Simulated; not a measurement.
# AlGaH (doublet): correlated methods under varied settings

Aim: run AlGaH (doublet) at one geometry under a spread of methods and options, and see what each costs and gives.

Computed with an electronic-structure code, Gaussian basis. Level: the settings change from run to run.

14 further runs of the same task are left out: 9 that didn't finish, 5 set aside as unsound or not needed.

## Step 1: The geometry

The geometry is a PBE0/def2-TZVP stationary point (not a proven minimum) of the parent state, kept for this charge and spin. No spin-orbit coupling is included. The filled d shell of Ga may be among the frozen orbitals whatever the setting's name suggests; the logs give the count.

3 atoms, charge 0, spin multiplicity 2.

Atoms are counted from 1 here; the program's logs count them from 0.

Bond lengths: Al1–Ga2 2.308 Å, Ga2–H3 1.559 Å. Angles: Al1–Ga2–H3 180.0°.

## Step 2: CCSDT(Q) on ROHF/6-31G

in.yaml reads:

```yaml
crystal:
  periodic: [false, false, false]
  atoms:
    - {symbol: Al, position_ang: [0.000000, 0.000000, 2.058500]}
    - {symbol: Ga, position_ang: [0.000000, 0.000000, -0.249900]}
    - {symbol: H, position_ang: [0.000000, 0.000000, -1.808600]}
basis:
  gaussian: {orbitals: 6-31G}
magnetization: {spin_polarized: false, initial_magnetization: 1}
correlation: {method: ccsdt_q, electrons: outside_noble_gas}
accuracy: high
```

Launch:

```console
$ dft run in.yaml --threads 1 --pin off --events-out ev --progress --plain --max-ram 2393MiB
```

The program printed (excerpt; [...] marks lines left out):

```text
Functional definition: HF
  name "HF"
  cite "Fock, Z. Phys. 61, 126 (1930) doi:10.1007/BF01340294"
  parent pbe
[...]
748 factors; integrals over basis functions are off by at most 6.8e-9 eV
[...]
mean field -58921.19364916 eV, -2165.3139283870 hartree, gradient 1.8e-8 eV, S^2 0.750000; 11 other end points of the search recorded, 0 dependent functions left out
[...]
determinant -58921.19364916 eV, -2165.3139283870 hartree, with singles and doubles -58923.33096992 eV, -2165.3924734763 hartree
determinant -58920.02868668 eV, -2165.2711168055 hartree, with singles and doubles -58922.30095128 eV, -2165.3546209893 hartree
determinant -58918.00739630 eV, -2165.1968357543 hartree, with singles and doubles -58920.38532808 eV, -2165.2842231352 hartree
determinant -58917.95590552 eV, -2165.1949435031 hartree, with singles and doubles -58920.54043560 eV, -2165.2899232317 hartree
unrestricted determinant -58921.36576036 eV, -2165.3202533571 hartree, S^2 1.3210
19 core orbitals not correlated: weight in the atoms' cores, before any rotation towards them, 0.994 or more for the frozen orbitals, at most 0.003 for the correlated occupied ones
reference -58921.19364916 eV, -2165.3139283870 hartree; 4, 3 occupied and 21, 22 virtual orbitals, 748 factors
second order -1.44779383 eV of doubles, -0.01216706 eV of singles
cycle   1  -1.87454358 eV  change   -4.1e-1 eV  update   8.1e-2
[...]
cycle  32  -2.20873107 eV  change  -3.2e-10 eV  update  4.6e-10
perturbative correction -0.00298285 eV, -0.0001096175 hartree
Total energy: -58923.40536307 eV, -2165.3952073743 hartree
```

Run time: 11 s. Hardware: 1 thread of Arm Neoverse V2, shared host.

From the report: correlation -2.2117 eV; T1 0.023; largest double amplitude 0.11.

## Step 3: CCSD on UHF/6-31G

in.yaml reads:

```yaml
crystal:
  periodic: [false, false, false]
  atoms:
    - {symbol: Al, position_ang: [0.000000, 0.000000, 2.058500]}
    - {symbol: Ga, position_ang: [0.000000, 0.000000, -0.249900]}
    - {symbol: H, position_ang: [0.000000, 0.000000, -1.808600]}
basis:
  gaussian: {orbitals: 6-31G}
magnetization: {spin_polarized: true, initial_magnetization: 1}
correlation: {method: ccsd, electrons: outside_noble_gas}
scf: {omitted_lower_state_checks: [cluster_reference]}
output: {forces: true}
```

Same command.

The program printed (excerpt; [...] marks lines left out):

```text
Functional definition: HF
  name "HF"
  cite "Fock, Z. Phys. 61, 126 (1930) doi:10.1007/BF01340294"
  parent pbe
[...]
420 factors; integrals over basis functions are off by at most 5.8e-4 eV
[...]
mean field -58921.36557371 eV, -2165.3202464978 hartree, gradient 1.8e-6 eV, S^2 1.320974; 23 other end points of the search recorded, 0 dependent functions left out
19 core orbitals not correlated: weight in the atoms' cores, before any rotation towards them, 0.994 or more for the frozen orbitals, at most 0.003 for the correlated occupied ones
reference -58921.36557371 eV, -2165.3202464978 hartree; 4, 3 occupied and 21, 22 virtual orbitals, 420 factors
second order -1.25955998 eV of doubles, -0.00000000 eV of singles
cycle   1  -1.62207421 eV  change   -3.6e-1 eV  update   7.4e-2
[...]
cycle  29  -1.95933395 eV  change   -8.7e-7 eV  update   6.4e-7
[...]
WARN: the results are in doubt because the forces break the atoms' symmetry
Total energy: -58923.32490766 eV, -2165.3922506925 hartree
Atom 0 at     0.000000     0.000000     2.058500 Å, force     0.000000    -0.000638     3.413670 eV/Å
Atom 1 at     0.000000     0.000000    -0.249900 Å, force    -0.000000     0.001582    -2.459236 eV/Å
Atom 2 at     0.000000     0.000000    -1.808600 Å, force    -0.000000    -0.000944    -0.954434 eV/Å
Dipole moment:    -0.000000    -0.002619    -0.164154 e Å
In doubt: the forces break the atoms' symmetry
Checks for a lower state left out: cluster_reference
```

Wall time 4.9 s (1 thread of Arm Neoverse V2, shared host).

From the report: ⟨S²⟩ of the determinant 1.321 (pure doublet: 0.75); correlation -1.9593 eV; T1 0.089; largest double amplitude 0.07. The determinant is far from a pure spin state, so its energy mixes those of several spin states (harmless only where they are near-degenerate, as at dissociation). Mind the lines of doubt at the end of the log.

## Step 4: BCCD/6-31G

in.yaml reads:

```yaml
crystal:
  periodic: [false, false, false]
  atoms:
    - {symbol: Al, position_ang: [0.000000, 0.000000, 2.058500]}
    - {symbol: Ga, position_ang: [0.000000, 0.000000, -0.249900]}
    - {symbol: H, position_ang: [0.000000, 0.000000, -1.808600]}
basis:
  gaussian: {orbitals: 6-31G}
magnetization: {spin_polarized: false, initial_magnetization: 1}
hamiltonian: {xc: {name: PBE0}}
correlation: {method: bccd, electrons: valence}
accuracy: high
output: {forces: true}
```

The command is unchanged.

The program printed (excerpt; [...] marks lines left out):

```text
Functional definition: PBE0
  name "PBE0"
  cite "Adamo & Barone, J. Chem. Phys. 110, 6158 (1999) doi:10.1063/1.478522"
  cite "Perdew, Burke & Ernzerhof, Phys. Rev. Lett. 77, 3865 (1996) doi:10.1103/PhysRevLett.77.3865"
  parent pbe
[...]
748 factors; integrals over basis functions are off by at most 6.8e-9 eV
[...]
mean field -58968.68371683 eV, -2167.0591561841 hartree, gradient 3.9e-8 eV, S^2 0.750000; 4 other end points of the search recorded, 0 dependent functions left out
[...]
unrestricted determinant -58921.36576036 eV, -2165.3202533571 hartree, S^2 1.3210
14 core orbitals not correlated: weight in the atoms' cores, before any rotation towards them, 1.000 or more for the frozen orbitals, at most 0.000 for the correlated occupied ones
reference -58920.91900162 eV, -2165.3038352762 hartree; 9, 8 occupied and 21, 22 virtual orbitals, 748 factors
second order -6.32918997 eV of doubles, -0.18606981 eV of singles
cycle   1  -6.19138425 eV  change    3.2e-1 eV  update   8.3e-2
[...]
cycle  25  -6.56431070 eV  change  -2.1e-10 eV  update  9.2e-10
[...]
Total energy: -58927.48331233 eV, -2165.5450692452 hartree
Atom 0 at     0.000000     0.000000     2.058500 Å, force     0.000000     0.000000     3.331019 eV/Å
Atom 1 at     0.000000     0.000000    -0.249900 Å, force     0.000000    -0.000000    -2.509247 eV/Å
Atom 2 at     0.000000     0.000000    -1.808600 Å, force    -0.000000    -0.000000    -0.821772 eV/Å
Dipole moment:     0.000000    -0.000000    -0.161942 e Å
```

Wall time 17 s (1 thread of Arm Neoverse V2, shared host).

From the report: correlation -6.5643 eV; largest double amplitude 0.09.

## Step 5: CASSCF(3,6)/def2-SVP

in.yaml reads:

```yaml
crystal:
  periodic: [false, false, false]
  atoms:
    - {symbol: Al, position_ang: [0.000000, 0.000000, 2.058500]}
    - {symbol: Ga, position_ang: [0.000000, 0.000000, -0.249900]}
    - {symbol: H, position_ang: [0.000000, 0.000000, -1.808600]}
basis:
  gaussian: {orbitals: def2-SVP}
magnetization: {spin_polarized: false, initial_magnetization: 1}
correlation: {active_space: {window: {electrons: 3, orbitals: 6}}}
scf: {lower_state_search: off}
```

Same command.

The program printed:

```text
Functional definition: HF
  name "HF"
  cite "Fock, Z. Phys. 61, 126 (1930) doi:10.1007/BF01340294"
  parent pbe
  exchange = exact_x
  correlation = 0
these checks for a lower state are left out or cut short: stability, starts, cluster_reference, orbital_swaps, neighbouring_geometries, increment
532 factors; integrals over basis functions are off by at most 9.6e-4 eV
mean field evaluation 1: about -58921.4118 eV, gradient 7.9e0 eV
mean field evaluation 2: about -58921.4161 eV, gradient 8.0e0 eV
mean field evaluation 4: about -58921.9424 eV, gradient 1.6e0 eV
mean field evaluation 8: about -58921.9641 eV, gradient 2.1e-1 eV
mean field -58921.96573352 eV, -2165.3423019641 hartree, gradient 1.4e-6 eV, S^2 0.750000; 0 other end points of the search recorded, 0 dependent functions left out
reference -58921.96573352 eV, -2165.3423019641 hartree; 23, 22 occupied and 32, 33 virtual orbitals, 532 factors
state -58922.91774454 eV, -2165.3772877236 hartree
Total energy: -58922.91774454 eV, -2165.3772877236 hartree
Checks for a lower state left out: stability, starts, cluster_reference, orbital_swaps, neighbouring_geometries, increment
```

Run time: 1.3 s. Hardware: 1 thread of Arm Neoverse V2, shared host.

From the report: 90 determinants; active occupations 1.88, 1.00, 0.07, 0.04, 0.02, 0.00.

## Step 6: NEVPT2(3,6)/cc-pVDZ

in.yaml reads:

```yaml
crystal:
  periodic: [false, false, false]
  atoms:
    - {symbol: Al, position_ang: [0.000000, 0.000000, 2.058500]}
    - {symbol: Ga, position_ang: [0.000000, 0.000000, -0.249900]}
    - {symbol: H, position_ang: [0.000000, 0.000000, -1.808600]}
basis:
  gaussian: {orbitals: cc-pVDZ}
magnetization: {spin_polarized: false, initial_magnetization: 1}
correlation: {method: sc_nevpt2, electrons: valence, active_space: {window: {electrons: 3, orbitals: 6}}}
output: {forces: true}
```

Same command.

The program printed (excerpt; [...] marks lines left out):

```text
Functional definition: HF
  name "HF"
  cite "Fock, Z. Phys. 61, 126 (1930) doi:10.1007/BF01340294"
  parent pbe
[...]
548 factors; integrals over basis functions are off by at most 1.0e-3 eV
[...]
mean field -58930.08159998 eV, -2165.6405545551 hartree, gradient 1.5e-6 eV, S^2 0.750000; 7 other end points of the search recorded, 0 dependent functions left out
reference -58930.08159998 eV, -2165.6405545551 hartree; 23, 22 occupied and 27, 28 virtual orbitals, 548 factors
state -58931.07157615 eV, -2165.6769355084 hartree
state -58931.07157615 eV, -2165.6769355084 hartree; corrected -58933.46948734 eV, -2165.7650571194 hartree
[...]
Total energy: -58933.46948734 eV, -2165.7650571194 hartree
Atom 0 at     0.000000     0.000000     2.058500 Å, force     0.000000     0.000000     2.873616 eV/Å
Atom 1 at     0.000000     0.000000    -0.249900 Å, force    -0.000000    -0.000000    -2.492731 eV/Å
Atom 2 at     0.000000     0.000000    -1.808600 Å, force     0.000000     0.000000    -0.380885 eV/Å
Dipole moment:    -0.000000    -0.000000    -0.232098 e Å
```

Run time: 7 s. Hardware: 1 thread of Arm Neoverse V2, shared host.

From the report: 45 determinants; active occupations 1.87, 1.00, 0.07, 0.04, 0.02, 0.00.

## Step 7: BCCD(T) on UHF/6-31G

in.yaml reads:

```yaml
crystal:
  periodic: [false, false, false]
  atoms:
    - {symbol: Al, position_ang: [0.000000, 0.000000, 2.058500]}
    - {symbol: Ga, position_ang: [0.000000, 0.000000, -0.249900]}
    - {symbol: H, position_ang: [0.000000, 0.000000, -1.808600]}
basis:
  gaussian: {orbitals: 6-31G, point_charges: [{charge: 0.50, position_ang: [4.906, -0.339, 0.617]}]}
magnetization: {spin_polarized: true, initial_magnetization: 1}
correlation: {method: bccd_t, electrons: outside_noble_gas, diis_vectors: 4}
```

Launched as before.

The program printed (excerpt; [...] marks lines left out):

```text
Functional definition: HF
  name "HF"
  cite "Fock, Z. Phys. 61, 126 (1930) doi:10.1007/BF01340294"
  parent pbe
[...]
420 factors; integrals over basis functions are off by at most 5.8e-4 eV
[...]
mean field -58921.39487396 eV, -2165.3213232622 hartree, gradient 2.3e-6 eV, S^2 1.328638; 25 other end points of the search recorded, 0 dependent functions left out
determinant -58921.39487396 eV, -2165.3213232622 hartree, with singles and doubles -58923.32346150 eV, -2165.3921975469 hartree
determinant -58921.10785941 eV, -2165.3107756721 hartree, with singles and doubles -58923.23623502 eV, -2165.3889920331 hartree
determinant -58920.83866468 eV, -2165.3008829480 hartree, with singles and doubles -58922.85030227 eV, -2165.3748092660 hartree
determinant -58920.81644030 eV, -2165.3000662173 hartree, with singles and doubles -58922.83680101 eV, -2165.3743131040 hartree
[...]
determinant -58920.24410136 eV, -2165.2790331490 hartree, with singles and doubles -58922.14462033 eV, -2165.3488759329 hartree
determinant -58918.50675635 eV, -2165.2151868977 hartree, with singles and doubles -58920.48805026 eV, -2165.2879981060 hartree
determinant -58918.21683574 eV, -2165.2045325119 hartree, with singles and doubles -58920.37155447 eV, -2165.2837169644 hartree
19 core orbitals not correlated: weight in the atoms' cores, before any rotation towards them, 0.994 or more for the frozen orbitals, at most 0.003 for the correlated occupied ones
reference -58921.39487396 eV, -2165.3213232622 hartree; 4, 3 occupied and 21, 22 virtual orbitals, 420 factors
second order -1.25962977 eV of doubles, -0.00000000 eV of singles
cycle   1  -2.01746068 eV  change   -5.4e-2 eV  update   2.9e-2
[...]
cycle  34  -1.97350504 eV  change    1.4e-6 eV  update   7.4e-6
perturbative correction -0.04707382 eV, -0.0017299310 hartree
Total energy: -58923.41545282 eV, -2165.3955781656 hartree
```

Run time: 12 s. Hardware: 1 thread of Arm Neoverse V2, shared host.

From the report: ⟨S²⟩ of the determinant 1.329 (pure doublet: 0.75); correlation -2.0206 eV; largest double amplitude 0.09. The determinant is far from a pure spin state, so its energy mixes those of several spin states (harmless only where they are near-degenerate, as at dissociation).

## Step 8: CASSCF(3,10)/6-31G

in.yaml reads:

```yaml
crystal:
  periodic: [false, false, false]
  atoms:
    - {symbol: Al, position_ang: [0.000000, 0.000000, 2.058500]}
    - {symbol: Ga, position_ang: [0.000000, 0.000000, -0.249900]}
    - {symbol: H, position_ang: [0.000000, 0.000000, -1.808600]}
basis:
  gaussian: {orbitals: 6-31G, point_charges: [{charge: -1.00, position_ang: [2.943, -0.348, 0.019]}]}
magnetization: {spin_polarized: false, initial_magnetization: 1}
correlation: {active_space: {window: {electrons: 3, orbitals: 10}}}
scf: {lower_state_search: off}
output: {forces: true}
```

Same command.

The program printed (excerpt; [...] marks lines left out):

```text
Functional definition: HF
  name "HF"
  cite "Fock, Z. Phys. 61, 126 (1930) doi:10.1007/BF01340294"
  parent pbe
[...]
420 factors; integrals over basis functions are off by at most 5.8e-4 eV
[...]
mean field -58922.50453014 eV, -2165.3621023746 hartree, gradient 1.2e-6 eV, S^2 0.750000; 0 other end points of the search recorded, 0 dependent functions left out
reference -58922.50453014 eV, -2165.3621023746 hartree; 23, 22 occupied and 21, 22 virtual orbitals, 420 factors
state -58923.24025535 eV, -2165.3891397775 hartree
[...]
Total energy: -58923.24025535 eV, -2165.3891397775 hartree
Atom 0 at     0.000000     0.000000     2.058500 Å, force     0.161425    -0.019088     2.950224 eV/Å
Atom 1 at     0.000000     0.000000    -0.249900 Å, force     1.050704    -0.124242    -2.346202 eV/Å
Atom 2 at     0.000000     0.000000    -1.808600 Å, force    -0.077681     0.009185    -0.668126 eV/Å
Dipole moment:     0.414278    -0.048987    -0.511904 e Å
Checks for a lower state left out: stability, starts, cluster_reference, orbital_swaps, neighbouring_geometries, increment
```

It took 2.5 s on 1 thread of Arm Neoverse V2, shared host.

From the report: 450 determinants; active occupations 1.90, 1.00, 0.05, 0.03, 0.01, 0.01, 0.00, 0.00, 0.00, 0.00.

## Step 9: CCSD(T)/6-31G

in.yaml reads:

```yaml
crystal:
  periodic: [false, false, false]
  atoms:
    - {symbol: Al, position_ang: [0.000000, 0.000000, 2.058500]}
    - {symbol: Ga, position_ang: [0.000000, 0.000000, -0.249900]}
    - {symbol: H, position_ang: [0.000000, 0.000000, -1.808600]}
basis:
  gaussian: {orbitals: 6-31G}
magnetization: {spin_polarized: false, initial_magnetization: 1}
hamiltonian: {xc: {name: r2SCAN}}
correlation: {method: ccsd_t, electrons: valence}
```

Launched as before.

The program printed (excerpt; [...] marks lines left out):

```text
Functional definition: r2SCAN
  name "r2SCAN"
  cite "Furness, Kaplan, Ning, Perdew & Sun, J. Phys. Chem. Lett. 11, 8208 (2020) doi:10.1021/acs.jpclett.0c02405"
  cite "Furness, Kaplan, Ning, Perdew & Sun, J. Phys. Chem. Lett. 11, 9248 (2020) doi:10.1021/acs.jpclett.0c03077"
  parent r2scan
[...]
420 factors; integrals over basis functions are off by at most 5.8e-4 eV
[...]
mean field -58977.15094681 eV, -2167.3703211466 hartree, gradient 1.4e-6 eV, S^2 0.750000; 15 other end points of the search recorded, 0 dependent functions left out
[...]
unrestricted determinant -58921.36557371 eV, -2165.3202464978 hartree, S^2 1.3210
14 core orbitals not correlated: weight in the atoms' cores, before any rotation towards them, 1.000 or more for the frozen orbitals, at most 0.000 for the correlated occupied ones
reference -58920.85511937 eV, -2165.3014876469 hartree; 9, 8 occupied and 21, 22 virtual orbitals, 420 factors
second order -6.35998921 eV of doubles, -0.23674579 eV of singles
cycle   1  -6.24826949 eV  change    3.4e-1 eV  update   8.4e-2
[...]
cycle  12  -6.62806452 eV  change    2.7e-6 eV  update   7.0e-6
perturbative correction -0.12234723 eV, -0.0044961779 hartree
Total energy: -58927.60553113 eV, -2165.5495607033 hartree
```

Wall time 27 s (1 thread of Arm Neoverse V2, shared host).

From the report: correlation -6.7504 eV; T1 0.018; largest double amplitude 0.09. The orbitals are Kohn-Sham ones, so correlation energy and T1 don't compare with those on Hartree-Fock orbitals.

## Step 10: BCCD(T) on UHF/6-31G*

in.yaml reads:

```yaml
crystal:
  periodic: [false, false, false]
  atoms:
    - {symbol: Al, position_ang: [0.000000, 0.000000, 2.058500]}
    - {symbol: Ga, position_ang: [0.000000, 0.000000, -0.249900]}
    - {symbol: H, position_ang: [0.000000, 0.000000, -1.808600]}
basis:
  gaussian: {orbitals: "6-31G*"}
magnetization: {spin_polarized: true, initial_magnetization: 1}
correlation: {method: bccd_t, electrons: valence, diis_vectors: 12}
scf: {lower_state_search: off}
output: {forces: true}
```

Same command.

The program printed (excerpt; [...] marks lines left out):

```text
Functional definition: HF
  name "HF"
  cite "Fock, Z. Phys. 61, 126 (1930) doi:10.1007/BF01340294"
  parent pbe
[...]
508 factors; integrals over basis functions are off by at most 6.9e-4 eV
[...]
mean field -58923.08827779 eV, -2165.3835547051 hartree, gradient 2.7e-6 eV, S^2 1.348739; 1 other end points of the search recorded, 0 dependent functions left out
14 core orbitals not correlated: weight in the atoms' cores, before any rotation towards them, 1.000 or more for the frozen orbitals, at most 0.000 for the correlated occupied ones
reference -58923.08827779 eV, -2165.3835547051 hartree; 9, 8 occupied and 33, 34 virtual orbitals, 508 factors
second order -7.25745773 eV of doubles, -0.00000000 eV of singles
cycle   1  -6.92076933 eV  change    3.4e-1 eV  update   1.0e-1
[...]
cycle  28  -7.57868100 eV  change   -7.1e-8 eV  update   5.3e-7
perturbative correction -0.24850108 eV, -0.0091322461 hartree
[...]
Total energy: -58930.91545986 eV, -2165.6711983408 hartree
Atom 0 at     0.000000     0.000000     2.058500 Å, force    -0.000000     0.000010     2.778455 eV/Å
Atom 1 at     0.000000     0.000000    -0.249900 Å, force     0.000000    -0.000024    -1.977734 eV/Å
Atom 2 at     0.000000     0.000000    -1.808600 Å, force    -0.000000     0.000014    -0.800721 eV/Å
Dipole moment:    -0.000000    -0.000026    -0.186416 e Å
Checks for a lower state left out: starts, cluster_reference, orbital_swaps, neighbouring_geometries, increment
```

Run time: 11 s. Hardware: 1 thread of Arm Neoverse V2, shared host.

From the report: ⟨S²⟩ of the determinant 1.349 (pure doublet: 0.75); correlation -7.8272 eV; largest double amplitude 0.07. The determinant is far from a pure spin state, so its energy mixes those of several spin states (harmless only where they are near-degenerate, as at dissociation).

## Step 11: The runs in one table

Where basis and cores are those of an earlier FCI/6-31G run (-58923.4065 eV), and the state is the same kind, the miss against it is given. † marks a result that the program doubts.

| level | correlated | functions | energy (eV) | from FCI (meV) | time |
| --- | --- | --- | --- | --- | --- |
| CCSDT(Q) on ROHF/6-31G | outside noble gas | 44 | -58923.4054 | 1.2 | 11 s |
| CCSD on UHF/6-31G † | outside noble gas | 44 | -58923.3249 | 81.6 | 4.9 s |
| BCCD/6-31G (on PBE0 orbitals) | valence | 44 | -58927.4833 |  | 17 s |
| CASSCF(3,6)/def2-SVP |  | 55 | -58922.9177 |  | 1.3 s |
| NEVPT2(3,6)/cc-pVDZ | valence | 50 | -58933.4695 |  | 7 s |
| BCCD(T) on UHF/6-31G (beside a point charge) | outside noble gas | 44 | -58923.4155 |  | 12 s |
| CASSCF(3,10)/6-31G (beside a point charge) |  | 44 | -58923.2403 |  | 2.5 s |
| CCSD(T)/6-31G (on r2SCAN orbitals) | valence | 44 | -58927.6055 |  | 27 s |
| BCCD(T) on UHF/6-31G* | valence | 56 | -58930.9155 |  | 11 s |

## Step 12: Summary of results

| quantity | value |
| --- | --- |
| runs | 9 |
| quickest | CASSCF(3,6)/def2-SVP, 1.3 s |
| slowest | CCSD(T)/6-31G (on r2SCAN orbitals), 27 s |

In words: Total energies in different bases, with other cores or another treatment of relativity can't be set against each other. CCSD(T)/6-31G (on r2SCAN orbitals) took 21 times as long as CASSCF(3,6)/def2-SVP; the jobs differ in more than the method. Among the correlated runs with a miss given, it spans +1 to +82 meV.
